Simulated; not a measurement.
# P: a listed cell, distorted in several ways

Aim: see how energy, forces, stress and gap of P answer to random distortions, further strains and shifts, swapped elements, distortions that keep the symmetry. Nothing is relaxed unless a step says so.

Method: DFT PBE, scalar-relativistic, plane waves, PAW.

1 further run of the same task is left out (it didn't finish).

## (1) The starting structure

The structure is orthorhombic, space group Imma (No. 74). Conventional cell: a = 3.383 Å, b = 5.030 Å, c = 3.718 Å, α = 90.00°, β = 90.00°, γ = 90.00°. P (site symmetry mm2) is surrounded by 4 P at 2.24 to 2.55 Å.

As a file:

```cif
data_structure
_symmetry_space_group_name_H-M 'P 1'
_symmetry_Int_Tables_number 1
_cell_length_a 3.5557
_cell_length_b 3.5557
_cell_length_c 3.5557
_cell_angle_alpha 123.188
_cell_angle_beta 89.958
_cell_angle_gamma 116.958
_cell_volume 31.63
loop_
_atom_site_label
_atom_site_type_symbol
_atom_site_fract_x
_atom_site_fract_y
_atom_site_fract_z
_atom_site_occupancy
P1 P 0.80331 0.05331 0.75000 1
P2 P 0.19669 0.94669 0.25000 1
```

The structure comes from the Materials Project (structure only).

## (2) One element swapped, cell strained: P → Bi, first probe

The change: Bi takes all sites of P, and lengths are scaled by 1.230 as a first guess of the size; strain xx, yy, zz, yz, xz, xy = +3.3, +3.3, +3.3, +0.0, +0.0, +0.0 %.

Contents of input.yaml:

```yaml
crystal:
  lattice:
    - [-2.1493645037, 3.1959647382, 2.3621193124]
    - [2.1493645037, -3.1959647382, 2.3621193124]
    - [2.1493645037, 3.1959647382, -2.3621193124]
  atoms:
    - { symbol: Bi, position: [0.80330911, 0.05330911, 0.75] }
    - { symbol: Bi, position: [0.19669089, 0.94669089, 0.25] }
basis:
  ecutwfc: 420
kpoints:
  mp_grid: { grid: [6, 6, 6] }
hamiltonian:
  xc: pbe
scf:
  occupations: { method: gaussian, width: 0.1 }
output:
  forces: true
  stress: true
  eigenvalues: true
```

Run with:

```bash
> dft run input.yaml --threads 1 --pin off --max-ram 1331MiB --backend cpu --events-out ev --progress --plain --runs-dir out
```

What it wrote, shortened:

```text
Warning: RAYON_NUM_THREADS=1 ignored (pool sized by the plan → 1); use --threads N
[...]
Pseudopotentials: kind: paw
Pseudopotential: Bi, paw, valence charge 15, recommended cutoff 420 eV (normal), Bi.paw
Functional definition: PBE
[...]
Crystal: 2 atoms, lattice volume = 64.904 Å³
Basis set: ecut = 420 eV, 1279 PW (Γ), exchange–correlation on 64×64×64 points (8 copies of the dense FFT grid, shifted against one another)
Bands: 19, of which v1, the nominal top of the filled ones, is band 15 counted from 1 (14 counted from 0)
Symmetry: 8 space group operations
Space group: Imma (ITA 74), of the structure as read, at distance tolerance 4.0e-5 Å
k-points: 46 of 216
[...]
SCF iter   1: F=—  HF=-24792.774122 eV  |F-HF|=—  |Δ(HF+E_count)|=         —  Δρ=7.53e-4  dr2=2.72e-4  ethr=1.77e-3  ⟨swp⟩=6.1  Hψ=4256  notcnv=0
[...]
SCF iter   6: F=-24792.774682 eV  HF=-24792.774682 eV  |F-HF|=9.00e-9  |Δ(HF+E_count)|=   3.33e-7  Δρ=5.82e-6  dr2=2.27e-8  ethr=3.33e-10  ⟨swp⟩=6.4  Hψ=4108  notcnv=0
[...]
SCF converged after 6 iterations
Free energy (F): -24792.774682 eV
[...]
E sigma→0 (E₀):  -24792.773334 eV
Entropy (-TS):   -0.002696 eV (-1.348 meV/atom)
Fermi energy:    11.060644 eV
[...]
--- Forces (eV/Å), atoms counted from 1 ---
  atom   1  Bi     0.00000000     0.00000000    -1.67729679
  atom   2  Bi     0.00000000     0.00000000     1.67729679
[...]
--- Stress (GPa, compression-positive) ---
       13.511465       0.000000       0.000000
        0.000000       3.228291       0.000000
        0.000000       0.000000      11.185453
  P = ⅓ Tr σ = 9.3084 GPa (93.084 kbar)
--- Band table (eV; the first three rows and the last of 46) ---
  k-point 0: bands = ["-12.2569", "-12.1275", "-12.0024", "-11.9671", "-11.9219", "-11.7085", "-11.6823", "-11.6592", "-11.5508", "-11.4759", "-2.8152", "3.9852", "9.2764", "9.5799", "9.8195", "13.0550", "13.7066", "14.5214", "16.7006"]
[...]
```

Wall time 5.7 s (1 thread of an x86-64 CPU, shared host); peak memory 0.36 GiB.

## (3) One element swapped, cell strained: P → Bi

Edit input.yaml of step 2 so:

```diff
@@ -11,3 +11,3 @@
 kpoints:
-  mp_grid: { grid: [6, 6, 6] }
+  mp_grid: { grid: [14, 14, 14] }
 hamiltonian:
```

Run with:

```bash
> dft run input.yaml --threads 1 --pin off --max-ram 1331MiB --backend cpu --events-out ev --progress --plain --runs-dir out
```

What it wrote, shortened:

```text
Warning: RAYON_NUM_THREADS=1 ignored (pool sized by the plan → 1); use --threads N
[...]
[... 3 set-up lines as earlier in the session ...]
[...]
Crystal: 2 atoms, lattice volume = 64.904 Å³
Basis set: ecut = 420 eV, 1279 PW (Γ), exchange–correlation on 64×64×64 points (8 copies of the dense FFT grid, shifted against one another)
Bands: 19, of which v1, the nominal top of the filled ones, is band 15 counted from 1 (14 counted from 0)
[... 2 set-up lines as earlier in the session ...]
k-points: 428 of 2744
[...]
SCF iter   1: F=—  HF=-24792.746427 eV  |F-HF|=—  |Δ(HF+E_count)|=         —  Δρ=1.02e-3  dr2=6.78e-4  ethr=1.77e-3  ⟨swp⟩=6.1  Hψ=39603  notcnv=0
[...]
SCF iter   6: F=-24792.746751 eV  HF=-24792.746751 eV  |F-HF|=7.77e-9  |Δ(HF+E_count)|=   9.22e-8  Δρ=4.29e-6  dr2=1.78e-8  ethr=3.33e-10  ⟨swp⟩=6.4  Hψ=36691  notcnv=0
[...]
SCF converged after 6 iterations
Free energy (F): -24792.746751 eV
[...]
E sigma→0 (E₀):  -24792.746088 eV
Entropy (-TS):   -0.001326 eV (-0.663 meV/atom)
Fermi energy:    11.066314 eV
[...]
--- Forces (eV/Å), atoms counted from 1 ---
  atom   1  Bi     0.00000000     0.00000000    -1.72887488
  atom   2  Bi     0.00000000     0.00000000     1.72887488
[...]
--- Stress (GPa, compression-positive) ---
       13.262207       0.000000       0.000000
        0.000000       3.609763       0.000000
        0.000000       0.000000      11.308436
  P = ⅓ Tr σ = 9.3935 GPa (93.935 kbar)
--- Band table (eV; the first three rows and the last of 428) ---
  k-point 0: bands = ["-12.2548", "-12.1234", "-12.0004", "-11.9638", "-11.9174", "-11.7038", "-11.6788", "-11.6567", "-11.5462", "-11.4731", "-2.8150", "3.9893", "9.2786", "9.5773", "9.8251", "13.0526", "13.7022", "14.5222", "16.7087"]
[...]
```

Wall time 42 s (1 thread of an x86-64 CPU, shared host); peak memory 0.67 GiB.

## (4) A random distortion, cell strained

The change: strain xx, yy, zz, yz, xz, xy = -2.2, -4.8, -0.1, +0.7, -2.4, -3.0 %; atoms moved by 0.03 Å root mean square, at most 0.03 Å.

Contents of input.yaml:

```yaml
crystal:
  lattice:
    - [-1.7747913278, 2.4593312179, 1.9147518843]
    - [1.686268408, -2.4330457478, 1.7986377425]
    - [1.6238814255, 2.3315551452, -1.8791874507]
  atoms:
    - { symbol: P, position: [0.8128940995, 0.0622031392, 0.7559288837] }
    - { symbol: P, position: [0.1871059005, 0.9377968608, 0.2440711163] }
basis:
  ecutwfc: 420
kpoints:
  mp_grid: { grid: [12, 16, 14] }
hamiltonian:
  xc: pbe
scf:
  occupations: { method: gaussian, width: 0.1 }
output:
  forces: true
  stress: true
  eigenvalues: true
```

Run with:

```bash
> dft run input.yaml --threads 1 --pin off --max-ram 1331MiB --backend cpu --events-out ev --progress --plain --runs-dir out
```

What it wrote, shortened:

```text
Warning: RAYON_NUM_THREADS=1 ignored (pool sized by the plan → 1); use --threads N
[...]
[... 1 set-up line as earlier in the session ...]
Pseudopotential: P, paw, valence charge 5, recommended cutoff 420 eV (normal), P.paw
[... 1 set-up line as earlier in the session ...]
[...]
Crystal: 2 atoms, lattice volume = 29.398 Å³
Basis set: ecut = 420 eV, 575 PW (Γ), exchange–correlation on 48×48×48 points (8 copies of the dense FFT grid, shifted against one another)
Bands: 9, of which v1, the nominal top of the filled ones, is band 5 counted from 1 (4 counted from 0)
Symmetry: 2 space group operations
Space group: P-1 (ITA 2), of the structure as read, at distance tolerance 3.1e-5 Å
k-points: 1348 of 2688
[...]
SCF iter   1: F=—  HF=-1511.013007 eV  |F-HF|=—  |Δ(HF+E_count)|=         —  Δρ=4.07e-3  dr2=4.12e-3  ethr=1.77e-3  ⟨swp⟩=6.2  Hψ=106842  notcnv=0
[...]
SCF iter   6: F=-1511.011893 eV  HF=-1511.011893 eV  |F-HF|=5.46e-8  |Δ(HF+E_count)|=   1.94e-7  Δρ=1.58e-5  dr2=8.26e-8  ethr=1.00e-9  ⟨swp⟩=7.5  Hψ=70788  notcnv=0
[...]
SCF converged after 6 iterations
Free energy (F): -1511.011893 eV
[...]
E sigma→0 (E₀):  -1511.010878 eV
Entropy (-TS):   -0.002030 eV (-1.015 meV/atom)
Fermi energy:    11.399164 eV
[...]
--- Forces (eV/Å), atoms counted from 1 ---
  atom   1  P     -0.74648864    -0.09968568    -1.33467059
  atom   2  P      0.74648864     0.09968568     1.33467059
[...]
--- Stress (GPa, compression-positive) ---
       14.980612       2.411679       9.455675
        2.411679      15.962687       0.380578
        9.455674       0.380577      10.384659
  P = ⅓ Tr σ = 13.7760 GPa (137.760 kbar)
--- Band table (eV; the first three rows and the last of 1348) ---
  k-point 0: bands = ["-5.8496", "7.7910", "8.4698", "8.8705", "9.1076", "12.5543", "13.3618", "15.3464", "16.6779"]
[...]
```

Run time: 44 s. Hardware: 1 thread of an x86-64 CPU, shared host; peak memory 0.65 GiB.

## (5) A change within the space group

The change: strain xx, yy, zz, yz, xz, xy = -2.0, -4.2, -0.4, +0.0, +0.0, +0.0 %; atoms moved by 0.03 Å root mean square, at most 0.03 Å.

Contents of input.yaml:

```yaml
crystal:
  lattice:
    - [-1.657646012, 2.4098550772, 1.8520102742]
    - [1.657646012, -2.4098550772, 1.8520102742]
    - [1.657646012, 2.4098550772, -1.8520102742]
  atoms:
    - { symbol: P, position: [0.7952400133, 0.0452400133, 0.75] }
    - { symbol: P, position: [0.2047599867, 0.9547599867, 0.25] }
basis:
  ecutwfc: 420
kpoints:
  mp_grid: { grid: [16, 16, 16] }
hamiltonian:
  xc: pbe
scf:
  occupations: { method: gaussian, width: 0.1 }
output:
  forces: true
  stress: true
  eigenvalues: true
  populations: true
  write_density: true
  write_potential: true
  elf: true
  volumetric_format: npy
```

Run with:

```bash
> dft run input.yaml --threads 1 --pin off --max-ram 1331MiB --backend cpu --events-out ev --progress --plain --runs-dir out
```

What it wrote, shortened:

```text
Warning: RAYON_NUM_THREADS=1 ignored (pool sized by the plan → 1); use --threads N
[...]
[... 3 set-up lines as earlier in the session ...]
[...]
Crystal: 2 atoms, lattice volume = 29.593 Å³
Basis set: ecut = 420 eV, 575 PW (Γ), exchange–correlation on 48×48×48 points (8 copies of the dense FFT grid, shifted against one another)
Bands: 9, of which v1, the nominal top of the filled ones, is band 5 counted from 1 (4 counted from 0)
[... 1 set-up line as earlier in the session ...]
Space group: Imma (ITA 74), of the structure as read, at distance tolerance 3.1e-5 Å
k-points: 621 of 4096
[...]
SCF iter   1: F=—  HF=-1511.171776 eV  |F-HF|=—  |Δ(HF+E_count)|=         —  Δρ=3.92e-3  dr2=3.73e-3  ethr=1.77e-3  ⟨swp⟩=6.1  Hψ=48077  notcnv=0
[...]
SCF iter   6: F=-1511.170903 eV  HF=-1511.170903 eV  |F-HF|=2.62e-8  |Δ(HF+E_count)|=   1.83e-7  Δρ=1.07e-5  dr2=4.04e-8  ethr=1.00e-9  ⟨swp⟩=10.7  Hψ=42036  notcnv=0
[...]
SCF converged after 6 iterations
Free energy (F): -1511.170903 eV
[...]
E sigma→0 (E₀):  -1511.170002 eV
Entropy (-TS):   -0.001800 eV (-0.900 meV/atom)
Fermi energy:    11.245680 eV
[...]
--- Forces (eV/Å), atoms counted from 1 ---
  atom   1  P      0.00000000    -0.00000000    -0.24288012
  atom   2  P     -0.00000000     0.00000000     0.24288012
[...]
--- Stress (GPa, compression-positive) ---
        8.508003       0.000000       0.000000
        0.000000      12.182634      -0.000000
        0.000000      -0.000000       2.573739
  P = ⅓ Tr σ = 7.7548 GPa (77.548 kbar)
--- Band table (eV; the first three rows and the last of 621) ---
  k-point 0: bands = ["-5.7290", "8.0507", "8.4578", "8.7456", "8.9142", "13.1116", "14.1236", "15.2269", "16.2628"]
[...]
--- Löwdin populations: 2 sites ---
  site symbol       q [e]
     0      P      4.9148
     1      P      4.9148
  spilling = 0.017048 (of n_electrons = 10.000000)
```

It took 25 s on 1 thread of an x86-64 CPU, shared host; peak memory 0.45 GiB.

Per atom:

```csv
atom,Löwdin electrons
P1,4.91
P2,4.91
```

The Löwdin counts miss 0.17 of the 10 electrons, which the atomic orbitals do not span, so they are no charges.

The maps below are laid out on this run's own conventional cell (a, b, c = 3.315, 4.820, 3.704 Å).

Density in a lattice plane of the grid's cell (edges 3.32 and 3.70 Å, at 0.250 of the third edge), which holds P.

Ten even steps from ' ' (0.05 e/Å³) to '@' (0.81 e/Å³):
```
    ::++##%%**==--::......::--==**%%##++::  
  ..==##%%%%##++==--::::::--==++##%%%%##==..
==++##@@@@@@##**++====--====++**##@@@@@@##++
##%%@@@@@@@@%%##****++++++****##%%@@@@@@@@%%
####%%%%%%%%%%%%%%%%######%%%%%%%%%%%%%%%%##
++++****##%%@@@@@@@@%%##%%@@@@@@@@%%##****++
--====++**##@@@@@@##++==++##@@@@@@##**++====
::::--==++##%%%%##==..  ..==##%%%%##++==--::
....::--==**%%##++::      ::++##%%**==--::..
......::--++####**--..  ..--**####++--::....
  ....::--==**####**======**####**==--::....
......::::==++##%%%%%%%%%%%%%%##++==::::....
......::::--==++##%%%%%%%%%%##++==--::::....
::::::::::----==++++******++++==----::::::::
--------------------------------------------
****++++==----::::::::::::::::::----==++++**
%%%%%%##++==--::::..........::::--==++##%%%%
%%%%%%%%##++==::::..........::::==++##%%%%%%
====**####**==--::....  ....::--==**####**==
  ..--**####++--::..........::--++####**--..
```
Columns run along the first of these edges and rows up along the second, over one cell in 22 and 20 even steps from the bottom left corner. Atoms in the plane (fractional): P at (0.50, 0.55), P at (0.00, 0.95).

ELF in the same plane.

Ten even steps from ' ' (0.00) to '@' (0.88):
```
      --**%%%%##++==::::::==++##%%%%**::    
    ..==%%@@@@%%**++==--==++**%%@@@@%%==..  
  ..==##@@@@@@%%##**++++++**##%%@@@@@@##==..
==++##@@@@@@@@@@%%%%##**##%%%%@@@@@@@@@@##++
**##%%@@@@@@@@@@@@%%##**##%%@@@@@@@@@@@@%%##
**##%%%%@@@@@@@@@@##++==++##@@@@@@@@@@%%%%##
++++**##%%@@@@@@##==..  ..==##@@@@@@%%##**++
--==++**%%@@@@%%==..      ..==%%@@@@%%**++==
::::==++##%%%%**--          ::**%%%%##++==::
....--==**##%%**--          --**%%##**==--..
....::==**##%%%%**==....::==**%%%%##**==::..
....::--++##%%@@@@%%######%%@@@@%%##++--::..
::::::--==**##%%@@@@@@@@@@@@@@%%##**==--::::
++++======++**##%%@@@@@@@@@@%%##**++======++
%%%%##**++++++++**##%%%%%%##**++++++++**##%%
@@@@@@%%##**++======++++++======++**##%%@@@@
@@@@@@@@%%##**==--::::::::::--==**##%%@@@@@@
####%%@@@@%%##++--::......::--++##%%@@@@%%##
....==**%%%%##**==::......::==**##%%%%**==::
      --**%%##**==--......--==**##%%**--    
```
Columns run along the first of these edges and rows up along the second, over one cell in 22 and 20 even steps from the bottom left corner. Atoms in the plane (fractional): P at (0.50, 0.55), P at (0.00, 0.95).

Both are smooth fields of the valence electrons: close to the nuclei they are not physical.

The highest ELF values outside the cores: 0.89 on the P–P line, 0.9 Å from P; 0.86 in the shell around P, 0.8 Å from P.

(Part 1 of 2 ends here.)
